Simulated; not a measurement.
# NaIn: stress in a strained cell

Aim: deform NaIn (zz strain of +1 %) and compute stress, forces and field gradients with LAPW, PAW and all-electron datasets made for the crystal.

Program: an electronic-structure code. Level of theory: DFT PBEsol, scalar-relativistic. These are calculated values, not measurements.

## (1) The system as given

The structure is cubic, space group Fd-3m (No. 227). The conventional cell has a = 7.332 Å, b = 7.332 Å, c = 7.332 Å, α = 90.00°, β = 90.00°, γ = 90.00°. Around Na (site symmetry -43m) lie 4 In at 3.17 Å and 4 Na at 3.17 Å. In (site symmetry -43m) is surrounded by 4 Na at 3.17 Å and 4 In at 3.17 Å.

Structure file:

```cif
data_structure
_symmetry_space_group_name_H-M 'Fd-3m:1'
_symmetry_Int_Tables_number 227
_cell_length_a 7.3320
_cell_length_b 7.3320
_cell_length_c 7.3320
_cell_angle_alpha 90.000
_cell_angle_beta 90.000
_cell_angle_gamma 90.000
_cell_volume 394.16
loop_
_atom_site_label
_atom_site_type_symbol
_atom_site_symmetry_multiplicity
_atom_site_Wyckoff_symbol
_atom_site_fract_x
_atom_site_fract_y
_atom_site_fract_z
_atom_site_occupancy
Na1 Na 8 b 0.00000 0.00000 0.50000 1
In1 In 8 a 0.50000 0.00000 0.50000 1
```

The file gives the conventional cell by its symmetry; the runs use the cell typed in the input.

Atoms are numbered in the order of the input: Na1, Na2, In3, In4.

## (2) After the deformation

Space group Fd-3m before, I4_1/amd after.

## (3) LAPW, all electrons

Contents of input.yaml:

```yaml
crystal:
  lattice:
    - [0.0, 3.666, 3.70266]
    - [3.666, 0.0, 3.70266]
    - [3.666, 3.666, 0.0]
  atoms:
    - { symbol: Na, position: [0.0, 0.0, 0.0] }
    - { symbol: Na, position: [0.25, 0.25, 0.25] }
    - { symbol: In, position: [0.5, 0.5, 0.5] }
    - { symbol: In, position: [0.75, 0.75, 0.75] }
kpoints:
  mp_grid: { grid: [9, 9, 9] }
  band_path:
    path:
      - [0.0, 0.0, 0.0]
      - [0.0, 0.5, 0.5]
      - [0.25, 0.75, 0.5]
      - [0.0, 0.5, 0.0]
      - [0.0, 0.0, 0.0]
      - [0.5, 0.5, 0.0]
      - [0.3725370062, 0.6274629938, 0.0]
      - [-0.3725370062, 0.3725370062, 0.0]
      - [0.0, 0.0, 0.0]
    npoints: 5
scf:
  occupations: { method: fermi_dirac, width: 0.08 }
hamiltonian:
  xc: pbesol
  pseudopotentials: { kind: all_electron, lapw: { basis_error: 0.001 } }
output:
  forces: true
  stress: true
  eigenvalues: true
```

Started as:

```sh
$ dft run input.yaml --threads 1 --pin off --max-ram 4096MiB --backend cpu --events-out ev --progress --plain --runs-dir out
```

The log of the run, shortened:

```text
LAPW: plane waves up to 7.033 Å⁻¹, error target 1.0e-3 eV per atom; small_component_spin mean_spin; Na in spheres of 1.593 Å, 9 of its electrons in bands, Dirac shells []; In in spheres of 1.593 Å, 21 of its electrons in bands, Dirac shells []
[...]
Pseudopotentials: kind: all_electron
Pseudopotential: Na, LAPW, valence charge 9, Koelling and Harmon's equation, gaussian nucleus
Pseudopotential: In, LAPW, valence charge 21, Koelling and Harmon's equation, gaussian nucleus
Functional definition: PBEsol
[...]
Crystal: 4 atoms, lattice volume = 99.524 Å³
Basis set: ecut = 188.468870315098 eV, 577 PW (Γ), exchange–correlation at level 2
Bands: 36, of which v1, the nominal top of the filled ones, is band 30 counted from 1 (29 counted from 0)
Symmetry: 16 space group operations
Space group: I41/amd (ITA 141), of the structure as read, at distance tolerance 4.6e-5 Å
k-points: 75 of 729
[...]
SCF iter   1: F=—  HF=-328766.971479 eV  |F-HF|=—  |Δ(HF+E_count)|=         —  Δρ=9.75e-3  dr2=2.00e-1  ethr=3.33e-4  ⟨swp⟩=2.8  Hψ=17496  notcnv=0
[...]
the basis was enlarged: its passes take 50.7 KiB over the memory plan, 1 of 1 planned eigensolver slots
[...]
SCF iter  10: F=-328766.822730 eV  HF=-328766.822730 eV  |F-HF|=5.18e-9  |Δ(HF+E_count)|=   2.57e-8  Δρ=4.03e-6  dr2=2.53e-8  ethr=2.11e-10  ⟨swp⟩=2.0  Hψ=7720  notcnv=0
[...]
NSCF: frozen V_eff on 41 k-points
SCF converged after 10 iterations
Free energy (F): -328766.822730 eV
[...]
E sigma→0 (E₀):  -328766.812886 eV
Entropy (-TS):   -0.019687 eV (-4.922 meV/atom)
Fermi energy:    8.859799 eV
[...]
--- Forces (eV/Å), atoms counted from 1 ---
  atom   1  Na     0.00000000    -0.00000000     0.00000000
  atom   2  Na     0.00000000    -0.00000000     0.00000000
  atom   3  In     0.00000000    -0.00000000     0.00000000
  atom   4  In     0.00000000    -0.00000000     0.00000000
[...]
--- Stress (GPa, compression-positive) ---
       -0.388174       0.000000       0.000000
        0.000000      -0.388174       0.000000
        0.000000       0.000000      -0.502338
  P = ⅓ Tr σ = -0.4262 GPa (-4.262 kbar)
--- Band table (eV; the first three rows and the last of 75) ---
[...]
```

Run time: 60 s. Hardware: 1 thread of Arm Neoverse V1, shared host; peak memory 0.58 GiB.

This run gives: pressure -0.43 GPa; no gap.

## (4) PAW on the default files

Contents of input.yaml:

```yaml
crystal:
  lattice:
    - [0.0, 3.666, 3.70266]
    - [3.666, 0.0, 3.70266]
    - [3.666, 3.666, 0.0]
  atoms:
    - { symbol: Na, position: [0.0, 0.0, 0.0] }
    - { symbol: Na, position: [0.25, 0.25, 0.25] }
    - { symbol: In, position: [0.5, 0.5, 0.5] }
    - { symbol: In, position: [0.75, 0.75, 0.75] }
kpoints:
  mp_grid: { grid: [9, 9, 9] }
scf:
  occupations: { method: fermi_dirac, width: 0.08 }
hamiltonian:
  xc: pbesol
  pseudopotentials: { kind: paw }
output:
  forces: true
  stress: true
  eigenvalues: true
  efg: { contact_densities: true }
```

Started as:

```sh
$ dft run input.yaml --threads 1 --pin off --max-ram 4096MiB --backend cpu --events-out ev --progress --plain --runs-dir out
```

The log of the run, shortened:

```text
In: output.efg is read without spin–orbit coupling, which moves field gradients at and beside such atoms by some per cent and up to a factor of two; PAW files take it under magnetization.noncollinear and magnetization.spin_orbit
[...]
Pseudopotentials: kind: paw
Pseudopotential: Na, paw, valence charge 9, recommended cutoff 420 eV (normal)
Pseudopotential: In, paw, valence charge 13, recommended cutoff 420 eV (normal)
[... 1 set-up line as earlier in the session ...]
[...]
Crystal: 4 atoms, lattice volume = 99.524 Å³
Basis set: ecut = 420 eV, 1941 PW (Γ), exchange–correlation on 72×72×72 points (8 copies of the dense FFT grid, shifted against one another)
Bands: 27, of which v1, the nominal top of the filled ones, is band 22 counted from 1 (21 counted from 0)
[... 2 set-up lines as earlier in the session ...]
k-points: 75 of 729
[...]
--- Stress (GPa, compression-positive) ---
       -0.388863       0.000000       0.000000
        0.000000      -0.388863       0.000000
        0.000000       0.000000      -0.503081
  P = ⅓ Tr σ = -0.4269 GPa (-4.269 kbar)
--- PAW observables at the nuclei: V_zz in 10²¹ V/m², potentials from the cell's mean, atoms counted from 1 ---
  atom   1  Na V_zz =    +0.029459   η = 0.0000   by run symmetry: allowed
            electrostatic potential = -978.620179 V   contact ρ = 5877.532953 e/Å³
  atom   2  Na V_zz =    +0.029459   η = 0.0000   by run symmetry: allowed
            electrostatic potential = -978.620179 V   contact ρ = 5877.532953 e/Å³
  atom   3  In V_zz =    +0.143760   η = 0.0000   by run symmetry: allowed
            electrostatic potential = -7935.483585 V   contact ρ = 1131399.350573 e/Å³
  atom   4  In V_zz =    +0.143760   η = 0.0000   by run symmetry: allowed
            electrostatic potential = -7935.483585 V   contact ρ = 1131399.350573 e/Å³
--- Band table (eV; the first three rows and the last of 75) ---
[... band rows left out ...]
[...]
```

Wall time 13 s (1 thread of Arm Neoverse V1, shared host); peak memory 0.48 GiB.

In short: pressure -0.43 GPa; no gap; Vzz Na1 0.03 (η = 0.00), In3 0.14 (η = 0.00) (10²¹ V/m²).

## (5) Datasets made for this crystal

input.yaml, as its differences from that of step 4:

```diff
@@ -16,3 +16,3 @@
   xc: pbesol
-  pseudopotentials: { kind: paw }
+  pseudopotentials: { kind: all_electron, datasets: crystal }
 output:
```

Started as:

```sh
$ dft run input.yaml --threads 1 --pin off --max-ram 4096MiB --backend cpu --events-out ev --progress --plain --runs-dir out
```

The log of the run, shortened:

```text
[...]
band count auto-derived: 28 (N_el = 44.0; filled up to band 22; 27 by the electrons, moments and atoms)
In: output.efg is read without spin–orbit coupling, which moves field gradients at and beside such atoms by some per cent and up to a factor of two; PAW files take it under magnetization.noncollinear and magnetization.spin_orbit
[...]
[... 1 set-up line as earlier in the session ...]
Pseudopotential: Na, paw, valence charge 9, recommended cutoff 240 eV (normal), Koelling and Harmon's equation, gaussian nucleus
Pseudopotential: In, paw, valence charge 13, recommended cutoff 240 eV (normal), Koelling and Harmon's equation, gaussian nucleus
[... 1 set-up line as earlier in the session ...]
[...]
Crystal: 4 atoms, lattice volume = 99.524 Å³
Basis set: ecut = 240 eV, 869 PW (Γ), exchange–correlation on 54×54×54 points (8 copies of the dense FFT grid, shifted against one another)
[...]
--- Stress (GPa, compression-positive) ---
       -0.389909       0.000000       0.000000
        0.000000      -0.389909       0.000000
        0.000000       0.000000      -0.504122
  P = ⅓ Tr σ = -0.4280 GPa (-4.280 kbar)
--- PAW observables at the nuclei: V_zz in 10²¹ V/m², potentials from the cell's mean, atoms counted from 1 ---
  atom   1  Na V_zz =    +0.029363   η = 0.0000   by run symmetry: allowed
            electrostatic potential = -977.615649 V   contact ρ = 5880.350136 e/Å³
  atom   2  Na V_zz =    +0.029363   η = 0.0000   by run symmetry: allowed
            electrostatic potential = -977.615649 V   contact ρ = 5880.350136 e/Å³
  atom   3  In V_zz =    +0.144239   η = 0.0000   by run symmetry: allowed
            electrostatic potential = -7933.607997 V   contact ρ = 1131329.372693 e/Å³
  atom   4  In V_zz =    +0.144239   η = 0.0000   by run symmetry: allowed
            electrostatic potential = -7933.607997 V   contact ρ = 1131329.372693 e/Å³
--- Band table (eV; the first three rows and the last of 75) ---
[... band rows left out ...]
[...]
```

It took 26 s on 1 thread of Arm Neoverse V1, shared host; peak memory 0.65 GiB.

Result: pressure -0.43 GPa; no gap; Vzz Na1 0.03 (η = 0.00), In3 0.14 (η = 0.00) (10²¹ V/m²).

## (6) Side by side

Stress (GPa, compression positive):

| method | xx | yy | zz | yz | xz | xy |
| --- | --- | --- | --- | --- | --- | --- |
| LAPW | -0.39 | -0.39 | -0.50 | 0.00 | 0.00 | 0.00 |
| PAW | -0.39 | -0.39 | -0.50 | 0.00 | 0.00 | 0.00 |
| crystal datasets | -0.39 | -0.39 | -0.50 | 0.00 | 0.00 | 0.00 |

```
          method  pressure (GPa)  Vzz Na1 (10²¹ V/m²)  Vzz In3 (10²¹ V/m²)  SCF cycles, by the record's count
            LAPW           -0.43                    –                    –                                 10
             PAW           -0.43                 0.03                 0.14                                  7
crystal datasets           -0.43                 0.03                 0.14                                 10
```

## (7) Outcome

| quantity | value |
| --- | --- |
| pressure | LAPW -0.43, PAW -0.43, crystal datasets -0.43 GPa |
| largest shear or deviatoric stress (LAPW) | 0.08 GPa |

The largest part of the stress beyond the pressure is 0.08 GPa in size, in the zz component; the atoms are carried along and not relaxed. No run of the undeformed cell stands beside it, so pressure and stress hold what the given cell had before the change, as far as its symmetry allows. PAW: stress within 0.01 GPa of LAPW. Crystal datasets: stress within 0.01 GPa of LAPW.
